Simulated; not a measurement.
# CrWN3: from a guess to a relaxed structure, part 3 of 3

Aim: relax a trial structure of CrWN3 and see where it ends.

DFT PBE, scalar-relativistic, plane waves, PAW.

## 5. Relaxation on the finer mesh

The end of the coarse run is made exact in the group found at a tolerance of 0.06 Å and reduced to its primitive cell.

Contents of input.yaml:

```yaml
crystal:
  lattice:
    - [3.6587023021, 0.0, 0.0]
    - [0.0, 3.6587023021, 0.0]
    - [0.0, 0.0, 3.6587023021]
  atoms:
    - { symbol: Cr, position: [0.5, 0.5, 0.5], spin: 0.33 }
    - { symbol: W, position: [0.0, 0.0, 0.0], spin: 0.7 }
    - { symbol: "N", position: [0.5, 0.0, 0.5] }
    - { symbol: "N", position: [0.0, 0.5, 0.5] }
    - { symbol: "N", position: [0.5, 0.5, 0.0] }
basis:
  ecutwfc: 420
kpoints:
  mp_grid: { grid: [10, 10, 10] }
hamiltonian:
  xc: pbe
scf:
  occupations: { method: gaussian, width: 0.1 }
output:
  forces: true
  stress: true
  eigenvalues: true
  populations: true
  write_density: true
  write_potential: true
  elf: true
  volumetric_format: npy
magnetization:
  spin_polarized: true
relax:
  adjacent_minimum: "off"
  f_tol: 0.01
  max_steps: 80
  cell: { stress_tol: 0.05 }
```

Launch:

```bash
$ dft run input.yaml --threads 1 --pin off --max-ram 2560MiB --backend cpu --events-out ev --progress --plain --runs-dir out
```

Standard output:

```text
Warning: RAYON_NUM_THREADS=1 ignored (pool sized by the plan → 1); use --threads N
[... 10 set-up lines as earlier in the session ...]
Crystal: 5 atoms, lattice volume = 48.976 Å³
Basis set: ecut = 420 eV, 949 PW (Γ), exchange–correlation on 50×50×50 points (8 copies of the dense FFT grid, shifted against one another)
Bands: 28, of which v1, the nominal top of the filled ones, is band 22 counted from 1 (21 counted from 0)
[... 1 set-up line as earlier in the session ...]
Space group: Pm-3m (ITA 221), of the structure as read, at distance tolerance 3.7e-5 Å
Magnetic group: BNS 221.92 (UNI 1594), of the structure as read, at distance tolerance 3.7e-5 Å
k-points: 56 of 1000
[... 7 set-up lines as earlier in the session ...]
Initial density: superposition of atomic densities (chi_scale 0.1, normalization cell, long waves kept (reshape's long-wave potential 0.01 eV rms))
Starting moments: Σ|m| = 1.03 μB on 2 of 5 sites
[... 2 set-up lines as earlier in the session ...]
SCF iter   1: F=—  HF=-14914.640131 eV  |F-HF|=—  |Δ(HF+E_count)|=         —  Δρ=9.21e-2 (↑9.10e-2 ↓9.21e-2)  dr2=2.68e1  dr2_m=1.40e-2  M=0.819 μB ∫|m|=0.914 μB  β_m=0.30  ethr=3.10e-3  ⟨swp⟩=4.7  Hψ=10763  notcnv=0
Mixer restart at iter 1: flushing history
preconditioner: auto → Kerker (q_TF=auto, 2.670 Å⁻¹)  [metal: Δε(μ)=0.005 eV  Ē_g=8.975 eV  σ=0.100 eV  W_gap=0.03  n_scr=18 (ndim 8)  ℏωp=27.6 eV  f_vac=0.000  D(μ)=3.90/eV (n_scr^D=32)]
spin=Collinear: Kerker preconditioning applied to the charge; magnetization (m = ρ↑ − ρ↓) channel mixes plain (no charge-response kernel on spin).
SCF iter   2: F=—  HF=-14911.221020 eV  |F-HF|=—  |Δ(HF+E_count)|=    3.42e0  Δρ=4.85e-2 (↑4.83e-2 ↓4.85e-2)  dr2=9.36e0  dr2_m=8.97e-3  M=0.774 μB ∫|m|=0.922 μB  β_m=0.45  ethr=3.10e-3  ⟨swp⟩=2.9  Hψ=6289  notcnv=0  defer=133
SCF iter   3: F=—  HF=-14909.283829 eV  |F-HF|=—  |Δ(HF+E_count)|=    1.94e0  Δρ=1.97e-2 (↑1.97e-2 ↓1.86e-2)  dr2=6.66e-1  dr2_m=1.30e-3  M=0.727 μB ∫|m|=0.925 μB  β_m=0.54  ethr=3.10e-3  ⟨swp⟩=3.4  Hψ=6547  notcnv=0  defer=132
SCF iter   4: F=—  HF=-14909.348619 eV  |F-HF|=—  |Δ(HF+E_count)|=   6.48e-2  Δρ=1.20e-2 (↑1.20e-2 ↓1.02e-2)  dr2=1.45e-1  dr2_m=7.27e-4  M=0.694 μB ∫|m|=0.943 μB  β_m=0.77  ethr=1.55e-3  ⟨swp⟩=2.4  Hψ=4602  notcnv=0  defer=136
SCF iter   5: F=—  HF=-14909.562972 eV  |F-HF|=—  |Δ(HF+E_count)|=         —  Δρ=8.41e-3 (↑8.41e-3 ↓2.59e-3)  dr2=5.95e-2  dr2_m=4.88e-3  M=0.694 μB ∫|m|=0.999 μB  β_m=0.77  ethr=3.37e-4  ⟨swp⟩=2.1  Hψ=6162  notcnv=0  defer=135
Mixer restart at iter 5: flushing history
SCF iter   6: F=—  HF=-14909.576508 eV  |F-HF|=—  |Δ(HF+E_count)|=   1.35e-2  Δρ=4.31e-3 (↑4.31e-3 ↓3.58e-3)  dr2=1.92e-2  dr2_m=1.26e-3  M=0.729 μB ∫|m|=1.065 μB  β_m=0.69  ethr=1.38e-4  ⟨swp⟩=2.1  Hψ=6522  notcnv=0  defer=132
SCF iter   7: F=—  HF=-14909.574255 eV  |F-HF|=—  |Δ(HF+E_count)|=   2.25e-3  Δρ=2.43e-3 (↑2.43e-3 ↓1.70e-3)  dr2=4.56e-3  dr2_m=9.77e-4  M=0.740 μB ∫|m|=1.087 μB  β_m=0.69  ethr=4.46e-5  ⟨swp⟩=2.0  Hψ=6028  notcnv=0  defer=134
SCF iter   8: F=—  HF=-14909.574502 eV  |F-HF|=—  |Δ(HF+E_count)|=   2.47e-4  Δρ=1.17e-3 (↑9.94e-4 ↓1.17e-3)  dr2=1.23e-4  dr2_m=5.00e-4  M=0.769 μB ∫|m|=1.137 μB  β_m=0.85  ethr=1.06e-5  ⟨swp⟩=2.0  Hψ=4168  notcnv=0  defer=134
SCF iter   9: F=—  HF=-14909.574856 eV  |F-HF|=—  |Δ(HF+E_count)|=   3.55e-4  Δρ=1.17e-3 (↑1.17e-3 ↓1.03e-3)  dr2=1.80e-4  dr2_m=5.15e-4  M=0.803 μB ∫|m|=1.191 μB  β_m=0.85  ethr=2.87e-7  ⟨swp⟩=2.0  Hψ=5468  notcnv=0  defer=134
SCF iter  10: F=—  HF=-14909.575052 eV  |F-HF|=—  |Δ(HF+E_count)|=   1.96e-4  Δρ=1.13e-3 (↑1.13e-3 ↓9.79e-4)  dr2=3.43e-5  dr2_m=4.89e-4  M=0.834 μB ∫|m|=1.241 μB  β_m=0.92  ethr=2.87e-7  ⟨swp⟩=2.0  Hψ=4852  notcnv=0  defer=134
SCF iter  11: F=—  HF=-14909.575399 eV  |F-HF|=—  |Δ(HF+E_count)|=   3.47e-4  Δρ=1.77e-3 (↑1.77e-3 ↓9.99e-4)  dr2=1.08e-3  dr2_m=7.32e-4  M=0.885 μB ∫|m|=1.317 μB  β_m=0.09  ethr=7.98e-8  ⟨swp⟩=3.0  Hψ=6185  notcnv=0  defer=134  recentre
SCF iter  12: F=—  HF=-14909.575029 eV  |F-HF|=—  |Δ(HF+E_count)|=   3.70e-4  Δρ=1.01e-3 (↑1.01e-3 ↓9.66e-4)  dr2=6.28e-5  dr2_m=4.17e-4  M=0.863 μB ∫|m|=1.281 μB  β_m=0.88  ethr=7.98e-8  ⟨swp⟩=2.6  Hψ=5723  notcnv=0  defer=134
SCF iter  13: F=-14909.575404 eV  HF=-14909.575535 eV  |F-HF|=1.31e-4  |Δ(HF+E_count)|=         —  Δρ=1.38e-3 (↑1.38e-3 ↓1.25e-3)  dr2=2.86e-5  dr2_m=7.66e-4  M=0.978 μB ∫|m|=1.461 μB  β_m=0.98  ethr=7.98e-8  ⟨swp⟩=8.6  Hψ=30546  notcnv=0  defer=28
Mixer restart at iter 13: flushing history
automatic band count: the SCF goes on with 33 bands, as 28 were too few: the levels above may hold too much charge
SCF iter  14: F=—  HF=-14909.575637 eV  |F-HF|=—  |Δ(HF+E_count)|=   1.02e-4  Δρ=1.13e-3 (↑1.12e-3 ↓1.13e-3)  dr2=1.41e-5  dr2_m=5.60e-4  M=1.009 μB ∫|m|=1.509 μB  β_m=0.20  ethr=6.64e-8  ⟨swp⟩=2.0  Hψ=6908  notcnv=0  defer=28
SCF iter  15: F=—  HF=-14909.575781 eV  |F-HF|=—  |Δ(HF+E_count)|=   1.45e-4  Δρ=1.15e-3 (↑1.15e-3 ↓1.04e-3)  dr2=1.85e-5  dr2_m=5.32e-4  M=1.045 μB ∫|m|=1.561 μB  β_m=0.08  ethr=3.28e-8  ⟨swp⟩=2.0  Hψ=6174  notcnv=0  defer=28
SCF iter  16: F=—  HF=-14909.575867 eV  |F-HF|=—  |Δ(HF+E_count)|=   8.58e-5  Δρ=1.00e-3 (↑7.69e-4 ↓1.00e-3)  dr2=3.91e-5  dr2_m=3.41e-4  M=1.084 μB ∫|m|=1.618 μB  β_m=0.84  ethr=3.28e-8  ⟨swp⟩=2.4  Hψ=6370  notcnv=0  defer=28
SCF iter  17: F=-14909.576135 eV  HF=-14909.576162 eV  |F-HF|=2.76e-5  |Δ(HF+E_count)|=   2.95e-4  Δρ=6.86e-4 (↑5.71e-4 ↓6.86e-4)  dr2=2.01e-5  dr2_m=1.73e-4  M=1.184 μB ∫|m|=1.763 μB  β_m=0.38  ethr=3.28e-8  ⟨swp⟩=3.0  Hψ=7180  notcnv=0  defer=28
SCF iter  18: F=-14909.576282 eV  HF=-14909.576335 eV  |F-HF|=5.29e-5  |Δ(HF+E_count)|=   1.73e-4  Δρ=6.59e-4 (↑6.59e-4 ↓3.47e-4)  dr2=4.39e-5  dr2_m=1.09e-4  M=1.279 μB ∫|m|=1.898 μB  β_m=0.96  ethr=3.28e-8  ⟨swp⟩=3.0  Hψ=7131  notcnv=0  defer=28
SCF iter  19: F=-14909.576306 eV  HF=-14909.576320 eV  |F-HF|=1.34e-5  |Δ(HF+E_count)|=   1.56e-5  Δρ=4.25e-4 (↑4.18e-4 ↓4.25e-4)  dr2=2.70e-6  dr2_m=7.89e-5  M=1.398 μB ∫|m|=2.073 μB  β_m=0.98  ethr=3.28e-8  ⟨swp⟩=3.1  Hψ=7403  notcnv=0  defer=38
SCF iter  20: F=-14909.576350 eV  HF=-14909.576351 eV  |F-HF|=3.29e-7  |Δ(HF+E_count)|=   3.08e-5  Δρ=5.09e-5 (↑3.33e-5 ↓5.09e-5)  dr2=6.13e-7  dr2_m=7.03e-7  M=1.337 μB ∫|m|=1.983 μB  β_m=0.95  ethr=6.28e-9  ⟨swp⟩=3.1  Hψ=7524  notcnv=0  defer=30
SCF iter  21: F=-14909.576350 eV  HF=-14909.576351 eV  |F-HF|=3.80e-7  |Δ(HF+E_count)|=   4.79e-9  Δρ=5.69e-5 (↑5.06e-5 ↓5.69e-5)  dr2=2.99e-7  dr2_m=1.26e-6  M=1.334 μB ∫|m|=1.978 μB  β_m=0.98  ethr=1.43e-9  ⟨swp⟩=2.0  Hψ=6062  notcnv=0  defer=30
SCF iter  22: F=-14909.576350 eV  HF=-14909.576350 eV  |F-HF|=1.22e-7  |Δ(HF+E_count)|=   1.98e-8  Δρ=4.14e-5 (↑4.14e-5 ↓4.02e-5)  dr2=3.28e-8  dr2_m=7.39e-7  M=1.335 μB ∫|m|=1.979 μB  β_m=0.99  ethr=6.96e-10  ⟨swp⟩=2.2  Hψ=4992  notcnv=0  defer=30
SCF iter  23: F=-14909.576351 eV  HF=-14909.576351 eV  |F-HF|=5.99e-9  |Δ(HF+E_count)|=   2.14e-7  Δρ=8.22e-6 (↑8.22e-6 ↓6.88e-6)  dr2=2.49e-9  dr2_m=2.51e-8  M=1.339 μB ∫|m|=1.985 μB  β_m=0.99  ethr=7.63e-11  ⟨swp⟩=3.0  Hψ=7139  notcnv=0  defer=30
SCF iter  24: F=-14909.576351 eV  HF=-14909.576351 eV  |F-HF|=1.91e-9  |Δ(HF+E_count)|=   5.92e-9  Δρ=1.78e-6 (↑1.78e-6 ↓7.38e-7)  dr2=3.47e-9  dr2_m=1.89e-10  M=1.340 μB ∫|m|=1.987 μB  β_m=1.00  ethr=5.79e-12  ⟨swp⟩=2.8  Hψ=6798  notcnv=0  defer=30
SCF iter  25: F=-14909.576351 eV  HF=-14909.576351 eV  |F-HF|=4.45e-9  |Δ(HF+E_count)|=  3.77e-10  Δρ=1.68e-6 (↑1.68e-6 ↓7.86e-7)  dr2=4.66e-9  dr2_m=1.25e-10  M=1.340 μB ∫|m|=1.987 μB  ethr=5.79e-12  ⟨swp⟩=8.9  Hψ=17767  notcnv=0
at 2 of the mixer's solves, the last at iteration 16, it left a direction of its history that read negative out of its fit and stepped the other way along it
SCF 1 converged in 25 iterations: F = -14909.576351 eV  dr2 = 4.66e-9
relax step   1: F+E_penalty+E_count = -14909.57635071 eV  Δ(F+E_penalty+E_count) = +0.000e0 eV  max|allowed force component| = 1.562e-29 eV/Å  Δτ_max = 0.0000 Å  P = +0.599 GPa  Ω = 48.976 Å³  (25 SCF iters, dr2 threshold 1.00e-7 eV, accepted)
[... 18 lines left out ...]
relax step   2: F+E_penalty+E_count = -14909.57626797 eV  Δ(F+E_penalty+E_count) = +8.274e-5 eV  max|allowed force component| = 2.251e-29 eV/Å  Δτ_max = 0.0000 Å  P = +0.270 GPa  Ω = 49.057 Å³  energy of the carried Pulay correction = -3.049e-4 eV  (10 SCF iters, dr2 threshold 5.00e-7 eV, accepted)
[... 14 lines left out ...]
relax step   3: F+E_penalty+E_count = -14909.57607085 eV  Δ(F+E_penalty+E_count) = +1.971e-4 eV  max|allowed force component| = 2.651e-29 eV/Å  Δτ_max = 0.0000 Å  P = -0.015 GPa  Ω = 49.125 Å³  energy of the carried Pulay correction = -5.557e-4 eV  (10 SCF iters, dr2 threshold 1.82e-7 eV, accepted)
[... 14 lines left out ...]
relax step   4: F+E_penalty+E_count = -14909.57649883 eV  Δ(F+E_penalty+E_count) = -4.280e-4 eV  max|allowed force component| = 2.777e-29 eV/Å  Δτ_max = 0.0000 Å  P = +0.003 GPa  Ω = 49.125 Å³  stress off target by 3.30e-3 GPa  SCF on the basis re-selected at this cell (its energy is not comparable with the rows above)  (10 SCF iters)
basis re-selected at this cell: Δ(F+E_penalty+E_count) = -4.280e-4 eV, ΔP = +0.019 GPa vs the last step (what re-selecting the basis moved, of the pressure what is left beyond the Pulay correction that the steps carried, after the strain that the cell walked since its last selection, with what the two solves' SCF thresholds leave and, on support functions, any second-order correction that the steps lacked; it is no measure of the basis error at this ecutwfc). This SCF's stress stands 3.30e-3 GPa from its target on what of the cell is left free (relax.cell.stress_tol is 5.00e-2 GPa) and its largest allowed force component is 2.78e-29 eV/Å (relax.f_tol is 1.00e-2 eV/Å): within both
an SCF from antiferromagnetic starting moments (-2.00, 2.00, 0.00, 0.00, 0.00 Bohr magnetons, atom by atom) was not made, so that it is not known whether that order lies lower: the deck asks for what bars it, or types moments that do (magnetization.spin_polarized, in the input reference, names some of the keys), or the run goes by scf.lower_state_search: light, the default, which as a rule tries one only behind a close that has lost an order of both signs, or on which an open d or half-filled 4f shell of a PAW file has lost a moment that was set nearer to Hund's than to what is left; or, under a Hubbard U, one that names an f shell that the input leaves bare beside given moments, or a larger moment for a shell of low spin that is given one. standard, with a start from the atoms, tries one behind each close (in a relaxation, ahead of its steps or at their end). To set out from that order, type those moments (crystal.atoms[].spin; where shells were raised to Hund's moment, beside crystal.symmetry.detect: false) under scf.lower_state_search: light. The bands of the close that named these starting moments, or of the one ahead of a search that led to it (under cold or Methfessel-Paxton smearing those of the Gaussian ahead of it) read a cost of +66.76 meV for the turn to them, carried on from a small turn (+66.76 by the pairs of d shells alone)
SCF converged after 10 iterations
Magnetization: 1.4289 μB (22.2144 up, 20.7856 down)
Absolute magnetization: 2.1205 μB (∫|ρ↑−ρ↓|, with the PAW one-centre terms)
Spin contamination: 0.0771 ħ² per cell (⟨S²⟩ above its minimum at these occupations)
Per-site moments (μB) at R_I (Å): [(0.517328090552118, 0.755370752015174), (0.8644218966769243, 1.068255562119823), (-0.09855650947511632, 0.755370752015174), (-0.0985565094751163, 0.755370752015174), (-0.09855650947511618, 0.755370752015174)]
Free energy (F): -14909.576499 eV
Harris-Foulkes:  -14909.576499 eV  (|F-HF|=2.55e-11)
Internal energy: -14909.557864 eV  (E = F + TS)
E sigma→0 (E₀):  -14909.567181 eV
Entropy (-TS):   -0.018635 eV (-3.727 meV/atom)
Fermi energy:    16.275501 eV
--- Per-component energies (eV) ---
  E_band       = -270.243108
  E_kinetic    = 1175.666240
  E_local      = -2652.369253  (includes V_loc(G=0)·N_el)
  E_nonlocal   = 217.306340
  E_hartree    = 1023.387676
  E_xc         = -583.470038
  E_vxc        = -641.842481  (∫ρ·V_xc dr)
  E_paw        = -10135.320219  (= ΣΔE_a)
  E_vpaw       = -415.780023  (= ΣTr[D̂ρ^β])
  E_aug_tail   = 0.000501  (compensation charges beyond the density's cutoff)
  E_ewald      = -3954.759111
  E_smearing   = -0.018635  (= −TS)
  E_closure    = 0.000000  (closes the sum)
  Σ components = -14909.576499   (vs F -14909.576499, Δ=0.00e0)
--- Forces (eV/Å), atoms counted from 1 ---
  atom   1  Cr     0.00000000    -0.00000000     0.00000000
  atom   2  W      0.00000000     0.00000000     0.00000000
  atom   3  N      0.00000000     0.00000000     0.00000000
  atom   4  N      0.00000000     0.00000000    -0.00000000
  atom   5  N     -0.00000000    -0.00000000    -0.00000000
  max |Σ_I F_I| component: 3.89e-29 eV/Å
--- Stress (GPa, compression-positive) ---
        0.003303       0.000000       0.000000
        0.000000       0.003303       0.000000
        0.000000       0.000000       0.003303
  P = ⅓ Tr σ = 0.0033 GPa (0.033 kbar)
--- Band table (eV; the first three rows and the last of 112) ---
  k-point 0 ↑: bands = ["-59.5099", "-56.8055", "-28.2056", "-28.2056", "-28.2056", "-23.6910", "-23.6910", "-23.6910", "-1.0643", "2.0174", "2.0174", "11.0567", "11.0567", "11.0567", "13.9258", "13.9258", "13.9258", "14.3253", "14.3253", "14.5218", "14.5218", "14.5218", "16.0577", "16.0577", "16.0577", "16.3590", "16.3590", "16.3590", "17.9294", "18.2986", "18.2986", "31.5464", "31.5464"]
[... 3 lines left out ...]
--- Relaxed structure (3 steps of the walk, 3 accepted, 1 SCFs on fresh bases) ---
  F+E_penalty+E_count = -14909.57649883 eV   max|allowed force component| = 2.777e-29 eV/Å   (the final SCF, on the basis selected at the relaxed cell)
  cell:  # Å, volume = 49.1246 Å³
    - [3.662403646134177, -2.1024735226227324e-33, 0.0]
    - [-2.1024735226227324e-33, 3.662403646134177, 0.0]
    - [0.0, 0.0, 3.662403646134177]
  atoms:
    - { symbol: Cr, position: [0.49999999999999994, 0.49999999999999994, 0.49999999999999994] }
    - { symbol: W, position: [2.004832352892007e-37, -2.698812781740873e-38, 8.996042619766608e-39] }
    - { symbol: N, position: [0.49999999999999994, -1.8420468218036702e-38, 0.49999999999999994] }
    - { symbol: N, position: [-5.1405957669902096e-39, 0.49999999999999994, 0.49999999999999994] }
    - { symbol: N, position: [0.49999999999999994, 0.49999999999999994, -3.855446832340771e-39] }
--- Löwdin populations: 5 sites ---
  site symbol       q [e]    m [muB]
     0     Cr     13.2010     0.6446
     1      W     12.7806     1.1796
     2      N      5.6225    -0.1346
     3      N      5.6225    -0.1346
     4      N      5.6225    -0.1346
  spilling = 0.003506 (of n_electrons = 43.000000)
```

It took 39 s on 1 thread of Intel Xeon Gold 6455B (Sapphire Rapids), shared host; peak memory 0.51 GiB.

Step by step:

| step | E - E(step 1) (eV/cell) | largest force component (eV/Å) | pressure (GPa) | volume (Å³) |
| --- | --- | --- | --- | --- |
| 1 | 0.0000 | 0.0000 | 0.60 | 48.98 |
| 2 | 0.0001 | 0.0000 | 0.27 | 49.06 |
| 3 | 0.0003 | 0.0000 | -0.02 | 49.12 |
| 4 | -0.0001 | 0.0000 | 0.00 | 49.12 |

Step 1 is the start. Step 4 repeats the geometry before it on a plane-wave basis chosen anew for that cell, so its energy need not be comparable with the rows above.

|  | before | after | change |
| --- | --- | --- | --- |
| a (Å) | 3.659 | 3.662 | +0.1 % |
| b (Å) | 3.659 | 3.662 | +0.1 % |
| c (Å) | 3.659 | 3.662 | +0.1 % |
| volume (Å³/atom) | 9.80 | 9.82 | +0.3 % |
| shortest distance (Å) | 1.829 | 1.831 | +0.1 % |
| space group (0.01 Å) | Pm-3m | Pm-3m | same |

Forces and stress were held to the start's 48 operations: a distortion of lower symmetry was not tested.

Site by site:

```csv
atom,moment in the atom's sphere (μB),Löwdin electrons
Cr1,0.52,13.20
W2,0.86,12.78
N3,-0.10,5.62
N4,-0.10,5.62
N5,-0.10,5.62
```

The Löwdin counts miss 0.15 of the 43 electrons, which the atomic orbitals do not span, so they are no charges.

Density in a lattice plane of the grid's cell (edges 3.66 and 3.66 Å, at 0.500 of the third edge), which holds Cr and N.

Values in e/Å³, 12 rows by 12 columns:
```
 0.12  0.13  0.18  0.39  1.14  2.64  3.47  2.64  1.14  0.39  0.18  0.13
 0.19  0.18  0.19  0.30  0.67  1.37  1.81  1.37  0.67  0.30  0.19  0.18
 0.46  0.39  0.30  0.28  0.45  0.80  1.02  0.80  0.45  0.28  0.30  0.39
 1.43  1.14  0.67  0.45  0.83  2.43  3.60  2.43  0.83  0.45  0.67  1.14
 3.09  2.64  1.37  0.80  2.43  8.44 12.81  8.44  2.43  0.80  1.37  2.64
 3.53  3.47  1.81  1.02  3.60 12.81 19.56 12.81  3.60  1.02  1.81  3.47
 3.09  2.64  1.37  0.80  2.43  8.44 12.81  8.44  2.43  0.80  1.37  2.64
 1.43  1.14  0.67  0.45  0.83  2.43  3.60  2.43  0.83  0.45  0.67  1.14
 0.46  0.39  0.30  0.28  0.45  0.80  1.02  0.80  0.45  0.28  0.30  0.39
 0.19  0.18  0.19  0.30  0.67  1.37  1.81  1.37  0.67  0.30  0.19  0.18
 0.12  0.13  0.18  0.39  1.14  2.64  3.47  2.64  1.14  0.39  0.18  0.13
 0.11  0.12  0.19  0.46  1.43  3.09  3.53  3.09  1.43  0.46  0.19  0.12
```
Columns run along the first of these edges and rows up along the second, over one cell in 12 and 12 even steps from the bottom left corner. Atoms in the plane (fractional): Cr at (0.50, 0.50), N at (1.00, 0.50), N at (0.50, 1.00).

ELF in the same plane.

Ten even steps from ' ' (0.09) to '@' (0.93):
```
        ..::++######++--::--++######++::..      
          ..==**##%%%%######%%%%##**==..        
            ::++##%%%%@@@@@@%%%%##++::          
::::....    ..::==++**********++==::..    ....::
++++==--::..    ....::::::::::....    ..::--==++
######**==::..    ..::::::::::..    ..::==**####
####%%####==..  ..--==++**++==--..  ..==####%%##
++**##%%%%++::..--++##%%%%%%##++--..::++%%%%##**
..--**%%%%**::::==##@@@@@@@@@@##==::::**%%%%**--
  ::++%%%%**::::==##@@@@@@@@@@##==::::**%%%%++::
..--**%%%%**::::==##@@@@@@@@@@##==::::**%%%%**--
++**##%%%%++::..--++##%%%%%%##++--..::++%%%%##**
####%%####==..  ..--==++**++==--..  ..==####%%##
######**==::..    ..::::::::::..    ..::==**####
++++==--::..    ....::::::::::....    ..::--==++
::::....    ..::==++**********++==::..    ....::
            ::++##%%%%@@@@@@%%%%##++::          
          ..==**##%%%%######%%%%##**==..        
        ..::++######++--::--++######++::..      
        ..--++####**--..  ..--**####++--..      
```
Columns run along the first of these edges and rows up along the second, over one cell in 24 and 20 even steps from the bottom left corner. Atoms in the plane (fractional): Cr at (0.50, 0.50), N at (1.00, 0.50), N at (0.50, 1.00).

Both are smooth fields of the valence electrons: close to the nuclei they are not physical.

Spin density (up less down) in a lattice plane of the grid's cell (edges 3.66 and 3.66 Å, at 0.500 of the third edge), which holds Cr and N.

Values in e/Å³, 12 rows by 12 columns:
```
 0.01  0.01  0.00 -0.01 -0.03 -0.06 -0.04 -0.06 -0.03 -0.01  0.00  0.01
 0.00  0.00  0.00  0.00 -0.01 -0.01 -0.01 -0.01 -0.01  0.00  0.00  0.00
-0.01 -0.01  0.00  0.00  0.01  0.02  0.01  0.02  0.01  0.00  0.00 -0.01
-0.06 -0.03 -0.01  0.01  0.06  0.12  0.10  0.12  0.06  0.01 -0.01 -0.03
-0.14 -0.06 -0.01  0.02  0.12  0.42  0.57  0.42  0.12  0.02 -0.01 -0.06
-0.12 -0.04 -0.01  0.01  0.10  0.57  0.92  0.57  0.10  0.01 -0.01 -0.04
-0.14 -0.06 -0.01  0.02  0.12  0.42  0.57  0.42  0.12  0.02 -0.01 -0.06
-0.06 -0.03 -0.01  0.01  0.06  0.12  0.10  0.12  0.06  0.01 -0.01 -0.03
-0.01 -0.01  0.00  0.00  0.01  0.02  0.01  0.02  0.01  0.00  0.00 -0.01
 0.00  0.00  0.00  0.00 -0.01 -0.01 -0.01 -0.01 -0.01  0.00  0.00  0.00
 0.01  0.01  0.00 -0.01 -0.03 -0.06 -0.04 -0.06 -0.03 -0.01  0.00  0.01
 0.01  0.01  0.00 -0.01 -0.06 -0.14 -0.12 -0.14 -0.06 -0.01  0.00  0.01
```
Columns run along the first of these edges and rows up along the second, over one cell in 12 and 12 even steps from the bottom left corner. Atoms in the plane (fractional): Cr at (0.50, 0.50), N at (1.00, 0.50), N at (0.50, 1.00).

The highest ELF values outside the cores: 0.87 on the N–Cr line, 0.6 Å from N.

## 6. Outcome

What follows sums up all 3 parts. Changes of volume or cell count from the first structure of part 1.

| quantity | value |
| --- | --- |
| symmetry at the end (tolerance 0.05 Å) | space group Pm-3m (No. 221) |
| conventional cell | a = 3.662 Å, b = 3.662 Å, c = 3.662 Å, α = 90.00°, β = 90.00°, γ = 90.00° |
| volume | 9.82 Å³/atom |
| energy over the elements (uncorrected; H, N, O, F and Cl as molecules) | +1.01 eV/atom |
| gap on the mesh | none (metal) |
| total moment | 1.43 μB/cell |

The space group Pm-3m (No. 221) is kept, and the volume per atom shrinks by 20.8 % from the first guess. The formation energy is positive, so the separate elements lie lower. No finished test with a distortion of lower symmetry is shown, so the end may be a saddle point. The runs treat W without spin-orbit coupling. Other magnetic orders were not searched.
